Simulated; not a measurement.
# MnNiP: a trial structure relaxed

Where does MnNiP go from the start given, structure listed in a database for this formula (P-62m, No. 189)?

Computed with an electronic-structure code (DFT PBE, scalar-relativistic, plane waves, PAW, unless a step's input says otherwise).

## (1) The structure to begin with

Symmetry: P-62m, No. 189, hexagonal system. Conventional cell: a = 5.854 Å, b = 5.854 Å, c = 3.464 Å, α = 90.00°, β = 90.00°, γ = 120.00°. Mn (site symmetry m2m) has 5 P at 2.34 to 2.49 Å and 6 Ni at 2.65 to 2.69 Å in its first shell of neighbours. Ni (site symmetry m2m) has 4 P at 2.21 to 2.30 Å in its first shell of neighbours. P (site symmetry -62m) has 6 Ni at 2.30 Å and 3 Mn at 2.34 Å in its first shell of neighbours. Around P (site symmetry -6) lie 3 Ni at 2.21 Å and 6 Mn at 2.49 Å.

Coordinates:

```
Mn Ni P
1.0
     5.85401    0.00000    0.00000
    -2.92701    5.06972    0.00000
     0.00000    0.00000    3.46400
Mn Ni P
3 3 3
Direct
  0.60039 0.00000 0.00000
  0.00000 0.60039 0.00000
  0.39961 0.39961 0.00000
  0.25763 0.00000 0.50000
  0.00000 0.25763 0.50000
  0.74237 0.74237 0.50000
  0.00000 0.00000 0.00000
  0.33333 0.66667 0.50000
  0.66667 0.33333 0.50000
```

## (2) Quick check of gap, pressure and forces

Contents of input.yaml:

```yaml
crystal:
  lattice:
    - [5.8540105421, 0.0, 0.0]
    - [-2.9270052711, 5.0697218435, 0.0]
    - [0.0, 0.0, 3.464]
  atoms:
    - { symbol: Mn, position: [0.600394, 0.0, 0.0], spin: 4.0 }
    - { symbol: Mn, position: [0.0, 0.600394, 0.0], spin: 4.0 }
    - { symbol: Mn, position: [0.399606, 0.399606, 0.0], spin: 4.0 }
    - { symbol: Ni, position: [0.25763, 0.0, 0.5], spin: 2.0 }
    - { symbol: Ni, position: [0.0, 0.25763, 0.5], spin: 2.0 }
    - { symbol: Ni, position: [0.74237, 0.74237, 0.5], spin: 2.0 }
    - { symbol: P, position: [0.0, 0.0, 0.0] }
    - { symbol: P, position: [0.33333333, 0.66666667, 0.5] }
    - { symbol: P, position: [0.66666667, 0.33333333, 0.5] }
basis:
  ecutwfc: 420
kpoints:
  mp_grid: { grid: [6, 6, 6] }
hamiltonian:
  xc: pbe
scf:
  occupations: { method: gaussian, width: 0.1 }
  lower_state_search: "off"
output:
  forces: true
  stress: true
  eigenvalues: true
  populations: true
magnetization:
  spin_polarized: true
```

Launch:

```sh
> dft run input.yaml --threads 1 --pin off --max-ram 2560MiB --backend cpu --events-out ev --progress --plain --runs-dir out
```

The program printed, shortened:

```text
[...]
SCF converged after 14 iterations
an eigenvalue changed by more than its tolerance at an iteration that met the thresholds in force, so the SCF went on 1 time: the last check found none over its tolerance
Magnetization: 7.0294 μB (60.5147 up, 53.4853 down)
Absolute magnetization: 8.2006 μB (∫|ρ↑−ρ↓|, with the PAW one-centre terms)
Spin contamination: 0.4279 ħ² per cell (⟨S²⟩ above its minimum at these occupations)
[...]
Free energy (F): -31487.697134 eV
[...]
E sigma→0 (E₀):  -31487.682040 eV
Entropy (-TS):   -0.030189 eV (-3.354 meV/atom)
Fermi energy:    17.551266 eV
[...]
--- Forces (eV/Å), atoms counted from 1 ---
  atom   1  Mn     0.06310403     0.00000000    -0.00000000
  atom   2  Mn    -0.03155202     0.05464969     0.00000000
  atom   3  Mn    -0.03155202    -0.05464969     0.00000000
  atom   4  Ni     0.01911450     0.00000000     0.00000000
  atom   5  Ni    -0.00955725     0.01655365    -0.00000000
  atom   6  Ni    -0.00955725    -0.01655365     0.00000000
  atom   7  P     -0.00000000     0.00000000     0.00000000
  atom   8  P      0.00000000     0.00000000     0.00000000
[...]
--- Stress (GPa, compression-positive) ---
       -0.005599       0.000000      -0.000000
        0.000000      -0.005599       0.000000
       -0.000000       0.000000      -0.179770
  P = ⅓ Tr σ = -0.0637 GPa (-0.637 kbar)
--- Band table (eV; the first three rows and the last of 56) ---
[...]
--- Löwdin populations: 9 sites ---
  site symbol       q [e]    m [muB]
     0     Mn     14.5820     2.5075
     1     Mn     14.5820     2.5075
     2     Mn     14.5820     2.5075
     3     Ni     17.5534     0.0154
     4     Ni     17.5534     0.0154
     5     Ni     17.5534     0.0154
     6      P      5.3118    -0.1579
     7      P      5.3411    -0.1294
     8      P      5.3411    -0.1294
  spilling = 0.014035 (of n_electrons = 114.000000)
```

It took 81 s on 1 thread of Arm Neoverse V2, shared host; peak memory 0.58 GiB.

By site:

| atom | moment in the atom's sphere (μB) | Löwdin electrons |
| --- | --- | --- |
| Mn1 | 2.32 | 14.58 |
| Mn2 | 2.32 | 14.58 |
| Mn3 | 2.32 | 14.58 |
| Ni4 | 0.02 | 17.55 |
| Ni5 | 0.02 | 17.55 |
| Ni6 | 0.02 | 17.55 |
| P7 | -0.09 | 5.31 |
| P8 | -0.06 | 5.34 |
| P9 | -0.06 | 5.34 |

The Löwdin counts miss 1.60 of the 114 electrons, which the atomic orbitals do not span, so they are no charges.

From the probe: pressure -0.1 GPa, largest force 0.06 eV/Å, gap on this mesh none (metal). By this gap the next run takes a mesh of 6×6×12.

## (3) Relaxing cell and atoms

Contents of input.yaml:

```yaml
crystal:
  lattice:
    - [5.8540105421, 0.0, 0.0]
    - [-2.9270052711, 5.0697218435, 0.0]
    - [0.0, 0.0, 3.464]
  atoms:
    - { symbol: Mn, position: [0.600394, 0.0, 0.0], spin: 2.55 }
    - { symbol: Mn, position: [0.0, 0.600394, 0.0], spin: 2.55 }
    - { symbol: Mn, position: [0.399606, 0.399606, 0.0], spin: 2.55 }
    - { symbol: Ni, position: [0.25763, 0.0, 0.5] }
    - { symbol: Ni, position: [0.0, 0.25763, 0.5] }
    - { symbol: Ni, position: [0.74237, 0.74237, 0.5] }
    - { symbol: P, position: [0.0, 0.0, 0.0] }
    - { symbol: P, position: [0.33333333, 0.66666667, 0.5] }
    - { symbol: P, position: [0.66666667, 0.33333333, 0.5] }
basis:
  ecutwfc: 420
kpoints:
  mp_grid: { grid: [6, 6, 12] }
hamiltonian:
  xc: pbe
scf:
  occupations: { method: gaussian, width: 0.1 }
output:
  forces: true
  stress: true
  eigenvalues: true
  populations: true
magnetization:
  spin_polarized: true
relax:
  adjacent_minimum: "off"
  f_tol: 0.01
  max_steps: 80
  cell: { stress_tol: 0.05 }
```

Launch:

```sh
> dft run input.yaml --threads 1 --pin off --max-ram 2560MiB --backend cpu --events-out ev --progress --plain --runs-dir out
```

The program printed:

```text
Warning: RAYON_NUM_THREADS=1 ignored (pool sized by the plan → 1); use --threads N
Engine: dft, aarch64-unknown-linux-gnu
Pseudopotentials: kind: paw
Pseudopotential: Mn, paw, valence charge 15, recommended cutoff 420 eV (normal), Mn.paw
Pseudopotential: Ni, paw, valence charge 18, recommended cutoff 420 eV (normal), Ni.paw
Pseudopotential: P, paw, valence charge 5, recommended cutoff 420 eV (normal), P.paw
Functional definition: PBE
  parameter kappa = 0.804
  parameter beta = 0.06672455060314922
  exchange = pbe_x(kappa = kappa, mu = beta*pi^2/3)
  correlation = pbe_c(beta = beta)
Crystal: 9 atoms, lattice volume = 102.805 Å³
Basis set: ecut = 420 eV, 2027 PW (Γ), exchange–correlation on 80×80×48 points (8 copies of the dense FFT grid, shifted against one another)
Bands: 73, of which v1, the nominal top of the filled ones, is band 57 counted from 1 (56 counted from 0)
Symmetry: 12 space group operations
Space group: P-62m (ITA 189), of the structure as read, at distance tolerance 4.7e-5 Å
Magnetic group: BNS 189.221 (UNI 1451), of the structure as read, at distance tolerance 4.7e-5 Å
k-points: 49 of 432 (time reversal used)
Non-local potential: Mn, projectors of the file, l = 0: 3, l = 1: 2, l = 2: 3, l = 3: 1
Non-local potential: Ni, projectors of the file, l = 0: 3, l = 1: 2, l = 2: 3, l = 3: 1
Non-local potential: P, projectors of the file, l = 0: 2, l = 1: 2, l = 2: 2
PAW form: soft (Blöchl's): semilocal exchange-correlation on the pseudo side does not see the compensation charge
PAW one-centre angular grid: Mn, 590 points (default); XC on 64 Gauss nodes
PAW one-centre angular grid: Ni, 590 points (default); XC on 64 Gauss nodes
PAW one-centre angular grid: P, 110 points (default); XC on 64 Gauss nodes
Initial density: superposition of atomic densities (chi_scale 0.1, normalization cell)
Starting moments: Σ|m| = 7.65 μB on 3 of 9 sites
Initial wavefunctions: pseudopotential atomic-orbital guess
Functional: x = pbe(κ = 0.804, μ = 0.2195149727645171), c = pbe(β = 0.06672455060314922)
iter 1 solved again at ethr=2.84e-3 eV; its pass at ethr=3.10e-3 eV (dr2=3.24e0 eV) is discarded
SCF iter   1: F=—  HF=-31480.487092 eV  |F-HF|=—  |Δ(HF+E_count)|=         —  Δρ=3.88e-2 (↑3.17e-2 ↓3.88e-2)  dr2=3.28e0  dr2_m=1.89e-1  M=7.093 μB ∫|m|=7.827 μB  β_m=0.30  ethr=2.84e-3  ⟨swp⟩=1.2  Hψ=33141  notcnv=0
Mixer restart at iter 1: flushing history
preconditioner: auto → Kerker (q_TF=auto, 2.776 Å⁻¹)  [metal: Δε(μ)=0.017 eV  Ē_g=7.213 eV  σ=0.100 eV  W_gap=0.09  n_scr=32 (ndim 8)  ℏωp=29.8 eV  f_vac=0.000  D(μ)=5.51/eV (n_scr^D=56)]
spin=Collinear: Kerker preconditioning applied to the charge; magnetization (m = ρ↑ − ρ↓) channel mixes plain (no charge-response kernel on spin).
SCF iter   2: F=—  HF=-31480.492261 eV  |F-HF|=—  |Δ(HF+E_count)|=   5.17e-3  Δρ=2.15e-2 (↑2.15e-2 ↓2.08e-2)  dr2=9.52e-1  dr2_m=1.32e-1  M=7.142 μB ∫|m|=7.971 μB  β_m=0.32  ethr=2.84e-3  ⟨swp⟩=2.4  Hψ=10867  notcnv=0
SCF iter   3: F=—  HF=-31483.309172 eV  |F-HF|=—  |Δ(HF+E_count)|=    2.82e0  Δρ=1.86e-2 (↑1.86e-2 ↓1.35e-2)  dr2=5.46e-1  dr2_m=8.54e-2  M=7.141 μB ∫|m|=8.046 μB  β_m=0.48  ethr=8.36e-4  ⟨swp⟩=2.4  Hψ=10937  notcnv=0  defer=673
SCF iter   4: F=—  HF=-31486.322941 eV  |F-HF|=—  |Δ(HF+E_count)|=    3.01e0  Δρ=1.95e-2 (↑1.95e-2 ↓1.77e-2)  dr2=1.15e0  dr2_m=1.64e-2  M=7.088 μB ∫|m|=8.076 μB  β_m=0.49  ethr=4.79e-4  ⟨swp⟩=3.0  Hψ=10677  notcnv=0  defer=673
SCF iter   5: F=—  HF=-31487.585615 eV  |F-HF|=—  |Δ(HF+E_count)|=    1.26e0  Δρ=6.20e-3 (↑6.20e-3 ↓4.98e-3)  dr2=1.63e-1  dr2_m=1.96e-3  M=7.060 μB ∫|m|=8.121 μB  β_m=0.65  ethr=4.79e-4  ⟨swp⟩=2.6  Hψ=11159  notcnv=0  defer=673
SCF iter   6: F=—  HF=-31487.694443 eV  |F-HF|=—  |Δ(HF+E_count)|=         —  Δρ=2.16e-3 (↑1.65e-3 ↓2.16e-3)  dr2=7.09e-3  dr2_m=6.62e-4  M=7.016 μB ∫|m|=8.101 μB  β_m=0.65  ethr=1.43e-4  ⟨swp⟩=2.0  Hψ=11856  notcnv=0  defer=678
Mixer restart at iter 6: flushing history
SCF iter   7: F=—  HF=-31487.698116 eV  |F-HF|=—  |Δ(HF+E_count)|=   3.67e-3  Δρ=9.05e-4 (↑9.05e-4 ↓7.16e-4)  dr2=1.51e-3  dr2_m=2.16e-4  M=7.015 μB ∫|m|=8.097 μB  β_m=0.82  ethr=6.22e-6  ⟨swp⟩=2.0  Hψ=9437  notcnv=0  defer=678
SCF iter   8: F=—  HF=-31487.700282 eV  |F-HF|=—  |Δ(HF+E_count)|=   2.17e-3  Δρ=1.77e-3 (↑1.77e-3 ↓1.75e-3)  dr2=8.06e-3  dr2_m=2.81e-5  M=7.021 μB ∫|m|=8.102 μB  β_m=0.60  ethr=1.33e-6  ⟨swp⟩=2.0  Hψ=12842  notcnv=0  defer=678  recentre
SCF iter   9: F=—  HF=-31487.699205 eV  |F-HF|=—  |Δ(HF+E_count)|=   1.08e-3  Δρ=2.85e-4 (↑2.32e-4 ↓2.85e-4)  dr2=1.40e-4  dr2_m=1.14e-5  M=7.020 μB ∫|m|=8.099 μB  β_m=0.76  ethr=1.33e-6  ⟨swp⟩=2.0  Hψ=12787  notcnv=0  defer=678
SCF iter  10: F=—  HF=-31487.699213 eV  |F-HF|=—  |Δ(HF+E_count)|=   8.14e-6  Δρ=1.22e-4 (↑1.22e-4 ↓7.22e-5)  dr2=3.49e-5  dr2_m=1.55e-6  M=7.019 μB ∫|m|=8.099 μB  β_m=0.74  ethr=1.23e-7  ⟨swp⟩=2.0  Hψ=11949  notcnv=0  defer=678
SCF iter  11: F=—  HF=-31487.699211 eV  |F-HF|=—  |Δ(HF+E_count)|=   2.61e-6  Δρ=8.28e-5 (↑8.28e-5 ↓8.28e-5)  dr2=2.21e-5  dr2_m=1.49e-7  M=7.020 μB ∫|m|=8.100 μB  β_m=0.71  ethr=3.06e-8  ⟨swp⟩=2.0  Hψ=10732  notcnv=0  defer=678
SCF iter  12: F=—  HF=-31487.699208 eV  |F-HF|=—  |Δ(HF+E_count)|=   2.96e-6  Δρ=2.24e-5 (↑1.37e-5 ↓2.24e-5)  dr2=1.16e-6  dr2_m=2.80e-8  M=7.020 μB ∫|m|=8.100 μB  β_m=0.85  ethr=1.94e-8  ⟨swp⟩=2.0  Hψ=9091  notcnv=0  defer=678
SCF iter  13: F=—  HF=-31487.699208 eV  |F-HF|=—  |Δ(HF+E_count)|=   5.78e-7  Δρ=8.56e-6 (↑3.23e-6 ↓8.56e-6)  dr2=1.23e-7  dr2_m=1.91e-8  M=7.019 μB ∫|m|=8.099 μB  β_m=0.93  ethr=1.02e-9  ⟨swp⟩=2.3  Hψ=9873  notcnv=0  defer=678
SCF iter  14: F=—  HF=-31487.699208 eV  |F-HF|=—  |Δ(HF+E_count)|=   1.87e-8  Δρ=7.39e-6 (↑7.39e-6 ↓4.65e-6)  dr2=1.05e-7  dr2_m=2.74e-9  M=7.019 μB ∫|m|=8.099 μB  β_m=0.96  ethr=1.08e-10  ⟨swp⟩=2.0  Hψ=10175  notcnv=0  defer=678
SCF iter  15: F=—  HF=-31487.699208 eV  |F-HF|=—  |Δ(HF+E_count)|=   2.34e-9  Δρ=3.61e-6 (↑3.61e-6 ↓2.11e-6)  dr2=2.50e-8  dr2_m=7.19e-10  M=7.019 μB ∫|m|=8.099 μB  β_m=0.98  ethr=9.21e-11  ⟨swp⟩=1.6  Hψ=7387  notcnv=0  defer=678
SCF iter  16: F=-31487.699208 eV  HF=-31487.699208 eV  |F-HF|=2.11e-10  |Δ(HF+E_count)|=  3.78e-10  Δρ=3.50e-7 (↑3.50e-7 ↓2.85e-7)  dr2=3.01e-10  dr2_m=3.84e-12  M=7.019 μB ∫|m|=8.099 μB  ethr=2.19e-11  ⟨swp⟩=7.9  Hψ=28875  notcnv=0
SCF 1 converged in 16 iterations: F = -31487.699208 eV  dr2 = 3.01e-10
relax step   1: F+E_penalty+E_count = -31487.69920820 eV  Δ(F+E_penalty+E_count) = +0.000e0 eV  max|allowed force component| = 5.206e-2 eV/Å  Δτ_max = 0.0000 Å  P = -0.122 GPa  Ω = 102.805 Å³  (16 SCF iters, dr2 threshold 1.00e-7 eV, accepted)
[... 16 lines left out ...]
relax step   2: F+E_penalty+E_count = -31487.69978001 eV  Δ(F+E_penalty+E_count) = -5.718e-4 eV  max|allowed force component| = 2.425e-2 eV/Å  Δτ_max = 0.0032 Å  P = -0.069 GPa  Ω = 102.777 Å³  energy of the carried Pulay correction = +1.032e-5 eV  (9 SCF iters, dr2 threshold 1.70e-7 eV, accepted)
[... 14 lines left out ...]
relax step   3: F+E_penalty+E_count = -31487.69995671 eV  Δ(F+E_penalty+E_count) = -1.767e-4 eV  max|allowed force component| = 8.742e-3 eV/Å  Δτ_max = 0.0027 Å  P = -0.004 GPa  Ω = 102.747 Å³  energy of the carried Pulay correction = +2.160e-5 eV  (10 SCF iters, dr2 threshold 3.68e-8 eV, accepted)
[... 12 lines left out ...]
relax step   4: F+E_penalty+E_count = -31487.69994437 eV  Δ(F+E_penalty+E_count) = +1.235e-5 eV  max|allowed force component| = 8.733e-3 eV/Å  Δτ_max = 0.0000 Å  P = -0.003 GPa  Ω = 102.747 Å³  stress off target by 4.09e-2 GPa  SCF on the basis re-selected at this cell (its energy is not comparable with the rows above)  (7 SCF iters)
basis re-selected at this cell: Δ(F+E_penalty+E_count) = +1.235e-5 eV, ΔP = +0.000 GPa vs the last step (what re-selecting the basis moved, of the pressure what is left beyond the Pulay correction that the steps carried, after the strain that the cell walked since its last selection, with what the two solves' SCF thresholds leave and, on support functions, any second-order correction that the steps lacked; it is no measure of the basis error at this ecutwfc). This SCF's stress stands 4.09e-2 GPa from its target on what of the cell is left free (relax.cell.stress_tol is 5.00e-2 GPa) and its largest allowed force component is 8.73e-3 eV/Å (relax.f_tol is 1.00e-2 eV/Å): within both
SCF converged after 7 iterations
Magnetization: 7.0051 μB (60.5026 up, 53.4974 down)
Absolute magnetization: 8.1628 μB (∫|ρ↑−ρ↓|, with the PAW one-centre terms)
Spin contamination: 0.4223 ħ² per cell (⟨S²⟩ above its minimum at these occupations)
Per-site moments (μB) at R_I (Å): [(2.3064483105565, 0.9632239590962177), (2.3064483105565023, 0.9632239590962183), (2.306448310556501, 0.9632239590962176), (0.023904524693309018, 0.9100633960406548), (0.023904524693308858, 0.9100633960406546), (0.023904524693308567, 0.9100633960406546), (-0.09027657578851879, 0.9473820538338384), (-0.063301667104678, 0.9100633960406548), (-0.06330166710467815, 0.9100633960406546)]
Free energy (F): -31487.699944 eV
Harris-Foulkes:  -31487.699944 eV  (|F-HF|=2.55e-11)
Internal energy: -31487.671024 eV  (E = F + TS)
E sigma→0 (E₀):  -31487.685484 eV
Entropy (-TS):   -0.028920 eV (-3.213 meV/atom)
Fermi energy:    17.560222 eV
--- Per-component energies (eV) ---
  E_band       = -1390.467127
  E_kinetic    = 2002.956331
  E_local      = -17811.224252  (includes V_loc(G=0)·N_el)
  E_nonlocal   = 2737.509050
  E_hartree    = 7576.669978
  E_xc         = -790.983299
  E_vxc        = -962.048678  (∫ρ·V_xc dr)
  E_paw        = -10506.673644  (= ΣΔE_a)
  E_vpaw       = -2511.000266  (= ΣTr[D̂ρ^β])
  E_aug_tail   = 0.001457  (compensation charges beyond the density's cutoff)
  E_ewald      = -14695.926646
  E_smearing   = -0.028920  (= −TS)
  E_closure    = -0.000000  (closes the sum)
  Σ components = -31487.699944   (vs F -31487.699944, Δ=0.00e0)
--- Forces (eV/Å), atoms counted from 1 ---
  atom   1  Mn     0.00100275     0.00000000     0.00000000
  atom   2  Mn    -0.00050138     0.00086841    -0.00000000
  atom   3  Mn    -0.00050138    -0.00086841    -0.00000000
  atom   4  Ni     0.00873303     0.00000000     0.00000000
  atom   5  Ni    -0.00436652     0.00756303     0.00000000
  atom   6  Ni    -0.00436652    -0.00756303     0.00000000
  atom   7  P      0.00000000     0.00000000    -0.00000000
  atom   8  P     -0.00000000    -0.00000000     0.00000000
  atom   9  P     -0.00000000     0.00000000     0.00000000
  max |Σ_I F_I| component: 2.49e-17 eV/Å
--- Stress (GPa, compression-positive) ---
       -0.025373      -0.000000       0.000000
       -0.000000      -0.025373       0.000000
        0.000000       0.000000       0.040852
  P = ⅓ Tr σ = -0.0033 GPa (-0.033 kbar)
--- Band table (eV; the first three rows and the last of 98) ---
  k-point 0 ↑: bands = ["-86.3916", "-86.3873", "-86.3873", "-62.9254", "-62.9214", "-62.9214", "-46.8812", "-46.8574", "-46.8574", "-46.8337", "-46.8326", "-46.8326", "-46.7115", "-46.7063", "-46.7063", "-31.7746", "-31.7701", "-31.7647", "-31.7647", "-31.7367", "-31.7367", "-31.5729", "-31.5729", "-31.5640", "3.2152", "5.4099", "5.9506", "10.3649", "10.3649", "10.7714", "10.7714", "12.0467", "12.5767", "12.7851", "12.7851", "12.9018", "13.9888", "13.9888", "14.1611", "14.1611", "14.2042", "14.3800", "14.3800", "14.5816", "14.5816", "14.6368", "15.4658", "15.4658", "15.5103", "15.5103", "15.5488", "15.7582", "16.0195", "16.0195", "16.0735", "16.3056", "16.4071", "16.4071", "16.6480", "16.6714", "16.8111", "16.8111", "19.9655", "20.3280", "20.3280", "20.8475", "20.9517", "22.4629", "22.8599", "23.6774", "23.6774", "24.3371", "25.3030"]
[... 3 lines left out ...]
--- Relaxed structure (3 steps of the walk, 3 accepted, 1 SCFs on fresh bases) ---
  F+E_penalty+E_count = -31487.69994437 eV   max|allowed force component| = 8.733e-3 eV/Å   (the final SCF, on the basis selected at the relaxed cell)
  cell:  # Å, volume = 102.7467 Å³
    - [5.858309833173665, 2.8888758536454157e-11, 1.4100019083783731e-19]
    - [-2.9291549166118513, 5.073445138754127, -7.050009541952096e-20]
    - [8.343419567640853e-20, -1.0087515386751186e-34, 3.4569469252913207]
  atoms:
    - { symbol: Mn, position: [0.6014057890101733, -1.759511552156744e-20, -3.1639131546208266e-20] }
    - { symbol: Mn, position: [5.551115123125783e-17, 0.601405789010173, 1.581956577323927e-20] }
    - { symbol: Mn, position: [0.39859421098982667, 0.39859421098982667, 1.581956577296905e-20] }
    - { symbol: Ni, position: [0.25815089817705783, -9.940017577146245e-21, 0.4999999999999999] }
    - { symbol: Ni, position: [-7.121012549021455e-21, 0.2581508981770578, 0.4999999999999999] }
    - { symbol: Ni, position: [0.7418491018229422, 0.741849101822942, 0.4999999999999999] }
    - { symbol: P, position: [1.4404968189057788e-20, -8.203179411898537e-32, -4.591375762205878e-35] }
    - { symbol: P, position: [0.3333333333333333, 0.6666666666666665, 0.4999999999999999] }
    - { symbol: P, position: [0.6666666666666667, 0.33333333333333326, 0.4999999999999999] }
--- Löwdin populations: 9 sites ---
  site symbol       q [e]    m [muB]
     0     Mn     14.5839     2.4965
     1     Mn     14.5839     2.4965
     2     Mn     14.5839     2.4965
     3     Ni     17.5531     0.0176
     4     Ni     17.5531     0.0176
     5     Ni     17.5531     0.0176
     6      P      5.3095    -0.1576
     7      P      5.3398    -0.1283
     8      P      5.3398    -0.1283
  spilling = 0.014036 (of n_electrons = 114.000000)
```

Wall time 7.3 min (1 thread of Arm Neoverse V2, shared host); peak memory 0.78 GiB.

The steps of the relaxation:

| step | E - E(step 1) (eV/cell) | largest force component (eV/Å) | pressure (GPa) | volume (Å³) |
| --- | --- | --- | --- | --- |
| 1 | 0.0000 | 0.0521 | -0.12 | 102.81 |
| 2 | -0.0006 | 0.0242 | -0.07 | 102.78 |
| 3 | -0.0007 | 0.0087 | 0.00 | 102.75 |
| 4 | -0.0007 | 0.0087 | 0.00 | 102.75 |

Step 1 is the start. Step 4 repeats the geometry before it on a plane-wave basis chosen anew for that cell, so its energy need not be comparable with the rows above.

|  | before | after | change |
| --- | --- | --- | --- |
| a (Å) | 5.854 | 5.858 | +0.1 % |
| b (Å) | 5.854 | 5.858 | +0.1 % |
| c (Å) | 3.464 | 3.457 | -0.2 % |
| volume (Å³/atom) | 11.42 | 11.42 | -0.1 % |
| shortest distance (Å) | 2.207 | 2.206 | 0.0 % |
| space group (0.01 Å) | P-62m | P-62m | same |

Forces and stress were held to the start's 12 operations: a distortion of lower symmetry was not tested.

Per atom:

| atom | moment in the atom's sphere (μB) | Löwdin electrons |
| --- | --- | --- |
| Mn1 | 2.31 | 14.58 |
| Mn2 | 2.31 | 14.58 |
| Mn3 | 2.31 | 14.58 |
| Ni4 | 0.02 | 17.55 |
| Ni5 | 0.02 | 17.55 |
| Ni6 | 0.02 | 17.55 |
| P7 | -0.09 | 5.31 |
| P8 | -0.06 | 5.34 |
| P9 | -0.06 | 5.34 |

The Löwdin counts miss 1.60 of the 114 electrons, which the atomic orbitals do not span, so they are no charges.

## (4) Results

Formation energies count from the elements, computed with the same settings in runs not shown here.

```
                          quantity                                                                       value
                              cell  a = 5.858 Å, b = 5.858 Å, c = 3.457 Å, α = 90.00°, β = 90.00°, γ = 120.00°
                       space group                                                             P-62m (No. 189)
                            volume                                                               11.42 Å³/atom
                   gap on the mesh                                                                none (metal)
formation energy from the elements                                                              -0.547 eV/atom
                    largest moment                                                                     2.31 μB
```

In words: The space group stayed P-62m, and from the first guess the volume stayed at 11.42 Å³/atom. With -0.55 eV/atom it lies under the elements, which doesn't yet make it stable against other compounds of them.
